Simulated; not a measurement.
# Al2O3: one atom moved over a plane

Aim: for Al2O3, map the energy of atom 4 (O) over a plane.

Program: an electronic-structure code. Level of theory: DFT PBEsol, scalar-relativistic, plane waves, PAW. These are calculated values, not measurements.

**1. The structure to begin with**

The structure is hexagonal, space group P-6m2 (No. 187). The conventional cell has a = 2.884 Å, b = 2.884 Å, c = 9.337 Å, α = 90.00°, β = 90.00°, γ = 120.00°. Around Al (site symmetry 3m) lie 6 O at 1.80 to 2.18 Å. Around O (site symmetry 3m) lie 3 Al at 1.80 Å. Around O (site symmetry -6m2) lie 6 Al at 2.18 Å.

Structure file:

```xyz
5
Lattice="2.8843 0.0000 0.0000 -1.4422 2.4979 0.0000 0.0000 0.0000 9.3368" Properties=species:S:1:pos:R:3 pbc="T T T"
Al    0.0000    0.0000    1.4004
Al    0.0000    0.0000    7.9363
O     0.0000    1.6653    2.0757
O     1.4422    0.8326    0.0000
O     0.0000    1.6653    7.2610
```

Source of the structure: the Materials Project (structure only).

**2. Probe: one point at the start**

Contents of input.yaml:

```yaml
crystal:
  lattice:
    - [2.8843249483, 0.0, 0.0]
    - [-1.4421624742, 2.497898678, 0.0]
    - [0.0, 0.0, 9.33675446]
  atoms:
    - { symbol: Al, position: [0.0, 0.0, 0.14999233] }
    - { symbol: Al, position: [0.0, 0.0, 0.85000767] }
    - { symbol: O, position: [0.33333333, 0.66666667, 0.22231692] }
    - { symbol: O, position: [0.66666667, 0.33333333, 0.0] }
    - { symbol: O, position: [0.33333333, 0.66666667, 0.77768308] }
basis:
  ecutwfc: 420
kpoints:
  mp_grid: { grid: [9, 9, 2] }
hamiltonian:
  xc: pbesol
scf:
  occupations: { method: gaussian, width: 0.1 }
output:
  forces: true
  stress: true
  eigenvalues: true
```

Standard output, cut to the lines that bear on the results:

```text
[...]
SCF converged after 7 iterations
Free energy (F): -2738.245483 eV
[...]
E sigma→0 (E₀):  -2738.245483 eV
Fermi energy:    4.204026 eV
[...]
--- Forces (eV/Å), atoms counted from 1 ---
  atom   1  Al    -0.00000000    -0.00000000    -0.11697275
  atom   2  Al    -0.00000000    -0.00000000     0.11697275
  atom   3  O      0.00000000     0.00000000    -0.12510480
  atom   4  O     -0.00000000    -0.00000000     0.00000000
  atom   5  O      0.00000000     0.00000000     0.12510480
[...]
--- Stress (GPa, compression-positive) ---
       -3.372520       0.000000       0.000000
        0.000000      -3.372520       0.000000
        0.000000       0.000000      -2.041623
  P = ⅓ Tr σ = -2.9289 GPa (-29.289 kbar)
--- Band table (eV; the first three rows and the last of 24) ---
  k-point 0: bands = ["-16.7976", "-15.7780", "-14.5736", "-3.1737", "-0.3231", "0.3374", "0.3374", "0.5600", "0.5600", "1.3114", "1.3114", "1.5808", "6.5762", "9.2290", "9.5438", "10.9958"]
[...]
```

Run time: 2.2 s. Hardware: 1 thread of an x86-64 CPU, shared host; peak memory 0.38 GiB.

No relaxation comes first: the listed cell is the starting point.

**3. The undisturbed cell**

Contents of input.yaml:

```yaml
crystal:
  lattice:
    - [2.8843249483, 0.0, 0.0]
    - [-1.4421624742, 2.497898678, 0.0]
    - [0.0, 0.0, 9.33675446]
  atoms:
    - { symbol: Al, position: [0.0, 0.0, 0.14999233] }
    - { symbol: Al, position: [0.0, 0.0, 0.85000767] }
    - { symbol: O, position: [0.3333333333, 0.6666666667, 0.22231692] }
    - { symbol: O, position: [0.6666666667, 0.3333333333, 0.0] }
    - { symbol: O, position: [0.3333333333, 0.6666666667, 0.77768308] }
basis:
  ecutwfc: 420
kpoints:
  mp_grid: { grid: [9, 9, 4] }
hamiltonian:
  xc: pbesol
scf:
  occupations: { method: gaussian, width: 0.05 }
output:
  forces: true
  stress: true
  eigenvalues: true
```

Standard output, cut to the lines that bear on the results:

```text
Warning: RAYON_NUM_THREADS=1 ignored (pool sized by the plan → 1); use --threads N
[...]
Pseudopotentials: kind: paw
Pseudopotential: Al, paw, valence charge 3, recommended cutoff 420 eV (normal), Al.paw
Pseudopotential: O, paw, valence charge 6, recommended cutoff 420 eV (normal), O.paw
Functional definition: PBEsol
[...]
Crystal: 5 atoms, lattice volume = 67.269 Å³
Basis set: ecut = 420 eV, 1315 PW (Γ), exchange–correlation on 40×40×128 points (8 copies of the dense FFT grid, shifted against one another)
Bands: 17, of which v1, the nominal top of the filled ones, is band 12 counted from 1 (11 counted from 0)
Symmetry: 12 space group operations
Space group: P-6m2 (ITA 187), of the structure as read, at distance tolerance 4.1e-5 Å
k-points: 36 of 324 (time reversal used)
[...]
SCF converged after 7 iterations
Free energy (F): -2738.245515 eV
[...]
E sigma→0 (E₀):  -2738.245515 eV
Fermi energy:    4.202604 eV
[...]
--- Forces (eV/Å), atoms counted from 1 ---
  atom   1  Al     0.00000000    -0.00000000    -0.11692428
  atom   2  Al    -0.00000000    -0.00000000     0.11692428
  atom   3  O      0.00000000     0.00000000    -0.12514494
  atom   4  O      0.00000000    -0.00000000     0.00000000
  atom   5  O      0.00000000     0.00000000     0.12514494
[...]
--- Stress (GPa, compression-positive) ---
       -3.372592      -0.000000       0.000000
        0.000000      -3.372592       0.000000
        0.000000       0.000000      -2.037967
  P = ⅓ Tr σ = -2.9277 GPa (-29.277 kbar)
--- Band table (eV; the first three rows and the last of 36) ---
  k-point 0: bands = ["-16.7976", "-15.7780", "-14.5736", "-3.1737", "-0.3232", "0.3374", "0.3374", "0.5600", "0.5600", "1.3114", "1.3114", "1.5808", "6.5761", "9.2290", "9.5438", "10.9958"]
[...]
```

It took 3.1 s on 1 thread of an x86-64 CPU, shared host; peak memory 0.4 GiB.

Reference values: F = -2738.2455 eV; pressure -2.93 GPa; largest force 0.125 eV/Å; gap on the mesh 4.75 eV.

**4. Next: one atom moved over a plane**

Atom 4 (O) is moved by p along (0.707, 0.707, 0.000) and q along (0.000, 0.000, 1.000) (Å), all else fixed; its images in the other cells move with it. Points alike by symmetry are run once.

**5. p = -0.300, q = -0.300**

input.yaml: that of step 3 with these lines changed.

```diff
@@ -9,3 +9,3 @@
     - { symbol: O, position: [0.3333333333, 0.6666666667, 0.22231692] }
-    - { symbol: O, position: [0.6666666667, 0.3333333333, 0.0] }
+    - { symbol: O, position: [0.5506580589, 0.2484091384, -0.0321310795] }
     - { symbol: O, position: [0.3333333333, 0.6666666667, 0.77768308] }
```

Standard output, cut to the lines that bear on the results:

```text
Warning: RAYON_NUM_THREADS=1 ignored (pool sized by the plan → 1); use --threads N
[...]
[... 4 set-up lines as earlier in the session ...]
[...]
Crystal: 5 atoms, lattice volume = 67.269 Å³
Basis set: ecut = 420 eV, 1315 PW (Γ), exchange–correlation on 40×40×128 points (8 copies of the dense FFT grid, shifted against one another)
Bands: 17, of which v1, the nominal top of the filled ones, is band 12 counted from 1 (11 counted from 0)
Symmetry: 1 space group operations
Space group: P1 (ITA 1), of the structure as read, at distance tolerance 4.1e-5 Å
k-points: 163 of 324 (time reversal used)
[...]
SCF converged after 8 iterations
Free energy (F): -2737.223150 eV
[...]
E sigma→0 (E₀):  -2737.223150 eV
Fermi energy:    4.533687 eV
[...]
--- Forces (eV/Å), atoms counted from 1 ---
  atom   1  Al     0.28214445     0.17283166    -1.18143129
  atom   2  Al    -1.15676704    -0.63394003    -3.02854563
  atom   3  O     -0.18067991    -0.21066229    -0.59522517
  atom   4  O      1.49304612     1.30851352     5.98478962
  atom   5  O     -0.43777385    -0.63675964    -1.17971041
[...]
--- Stress (GPa, compression-positive) ---
       -0.964816      -3.474386       5.003321
       -3.474390       5.910912       3.862626
        5.003323       3.862627       4.394118
  P = ⅓ Tr σ = 3.1134 GPa (31.134 kbar)
--- Band table (eV; the first three rows and the last of 163) ---
  k-point 0: bands = ["-17.5195", "-16.3041", "-13.3841", "-3.5889", "-1.1086", "-1.0902", "-0.6796", "0.4751", "0.9285", "2.0739", "2.3214", "2.7726", "5.8730", "8.4450", "9.9937", "11.8036"]
[...]
```

Wall time 13 s (1 thread of an x86-64 CPU, shared host); peak memory 0.51 GiB.

**6. At p = -0.300, q = 0.000**

input.yaml: that of step 5 with these lines changed.

```diff
@@ -9,3 +9,3 @@
     - { symbol: O, position: [0.3333333333, 0.6666666667, 0.22231692] }
-    - { symbol: O, position: [0.5506580589, 0.2484091384, -0.0321310795] }
+    - { symbol: O, position: [0.5506580589, 0.2484091384, 0.0] }
     - { symbol: O, position: [0.3333333333, 0.6666666667, 0.77768308] }
```

Standard output, cut to the lines that bear on the results:

```text
Warning: RAYON_NUM_THREADS=1 ignored (pool sized by the plan → 1); use --threads N
[...]
[... 4 set-up lines as earlier in the session ...]
[...]
Crystal: 5 atoms, lattice volume = 67.269 Å³
Basis set: ecut = 420 eV, 1315 PW (Γ), exchange–correlation on 40×40×128 points (8 copies of the dense FFT grid, shifted against one another)
Bands: 17, of which v1, the nominal top of the filled ones, is band 12 counted from 1 (11 counted from 0)
Symmetry: 2 space group operations
Space group: Pm (ITA 6), of the structure as read, at distance tolerance 4.1e-5 Å
k-points: 123 of 324 (time reversal used)
[...]
SCF converged after 7 iterations
Free energy (F): -2738.126410 eV
[...]
E sigma→0 (E₀):  -2738.126410 eV
Fermi energy:    4.192138 eV
[...]
--- Forces (eV/Å), atoms counted from 1 ---
  atom   1  Al     0.04068084     0.05108472     0.18126194
  atom   2  Al     0.04068084     0.05108472    -0.18126194
  atom   3  O     -0.26282089    -0.36041793    -0.00349659
  atom   4  O      0.44425532     0.61865155     0.00000000
  atom   5  O     -0.26282089    -0.36041793     0.00349659
[...]
--- Stress (GPa, compression-positive) ---
       -6.736191      -4.568186       0.000000
       -4.568184       2.333067       0.000000
        0.000000       0.000000       1.153544
  P = ⅓ Tr σ = -1.0832 GPa (-10.832 kbar)
--- Band table (eV; the first three rows and the last of 123) ---
  k-point 0: bands = ["-16.8417", "-15.7916", "-14.6026", "-3.2399", "-0.3297", "0.2686", "0.4550", "0.5194", "0.5583", "0.7505", "1.5773", "1.8066", "6.5340", "9.2655", "9.3850", "11.0275"]
[...]
```

It took 10 s on 1 thread of an x86-64 CPU, shared host; peak memory 0.48 GiB.

**7. p = 0.000, q = -0.300**

input.yaml: that of step 6 with these lines changed.

```diff
@@ -9,3 +9,3 @@
     - { symbol: O, position: [0.3333333333, 0.6666666667, 0.22231692] }
-    - { symbol: O, position: [0.5506580589, 0.2484091384, 0.0] }
+    - { symbol: O, position: [0.6666666667, 0.3333333333, -0.0321310795] }
     - { symbol: O, position: [0.3333333333, 0.6666666667, 0.77768308] }
```

Standard output, cut to the lines that bear on the results:

```text
[...]
SCF converged after 8 iterations
Free energy (F): -2737.507985 eV
[...]
E sigma→0 (E₀):  -2737.507985 eV
Fermi energy:    4.501912 eV
[...]
--- Forces (eV/Å), atoms counted from 1 ---
  atom   1  Al    -0.00000000    -0.00000000    -1.21529654
  atom   2  Al    -0.00000000    -0.00000000    -2.02604310
  atom   3  O     -0.00000000     0.00000000    -0.66219271
  atom   4  O      0.00000000    -0.00000000     4.83873554
  atom   5  O     -0.00000000     0.00000000    -0.93532724
[...]
--- Stress (GPa, compression-positive) ---
        0.656110       0.000000      -0.000000
        0.000000       0.656110       0.000000
       -0.000000       0.000000       0.223168
  P = ⅓ Tr σ = 0.5118 GPa (5.118 kbar)
--- Band table (eV; the first three rows and the last of 43) ---
  k-point 0: bands = ["-17.4932", "-16.2416", "-13.3734", "-3.5311", "-1.0745", "-1.0745", "-0.6472", "0.7681", "0.7681", "2.2158", "2.4137", "2.4137", "5.9003", "8.4584", "10.0447", "11.8033"]
[...]
```

Wall time 3.3 s (1 thread of an x86-64 CPU, shared host); peak memory 0.4 GiB.

**8. p = 0.300, q = -0.300**

input.yaml: that of step 7 with these lines changed.

```diff
@@ -9,3 +9,3 @@
     - { symbol: O, position: [0.3333333333, 0.6666666667, 0.22231692] }
-    - { symbol: O, position: [0.6666666667, 0.3333333333, -0.0321310795] }
+    - { symbol: O, position: [0.7826752744, 0.4182575283, -0.0321310795] }
     - { symbol: O, position: [0.3333333333, 0.6666666667, 0.77768308] }
```

Standard output, cut to the lines that bear on the results:

```text
[...]
SCF converged after 8 iterations
Free energy (F): -2737.246733 eV
[...]
E sigma→0 (E₀):  -2737.246733 eV
Fermi energy:    4.543158 eV
[...]
--- Forces (eV/Å), atoms counted from 1 ---
  atom   1  Al    -0.06566679    -0.17783224    -1.15333899
  atom   2  Al     0.11506947     0.60844643    -2.62317960
  atom   3  O      0.24590883     0.21519875    -0.57479561
  atom   4  O     -1.13308367    -1.28204628     5.62348736
  atom   5  O      0.83777486     0.63625050    -1.27229239
[...]
--- Stress (GPa, compression-positive) ---
        5.363127       3.664979      -2.719680
        3.664975      -2.044934      -3.788121
       -2.719674      -3.788122       3.963223
  P = ⅓ Tr σ = 2.4271 GPa (24.271 kbar)
--- Band table (eV; the first three rows and the last of 163) ---
  k-point 0: bands = ["-17.4928", "-16.3079", "-13.3894", "-3.5723", "-1.0743", "-1.0623", "-0.6612", "0.3907", "1.0078", "2.0868", "2.2089", "2.8081", "5.8795", "8.4537", "10.0074", "11.8032"]
[...]
```

It took 12 s on 1 thread of an x86-64 CPU, shared host; peak memory 0.52 GiB.

(Continued in part 2 of 2.)
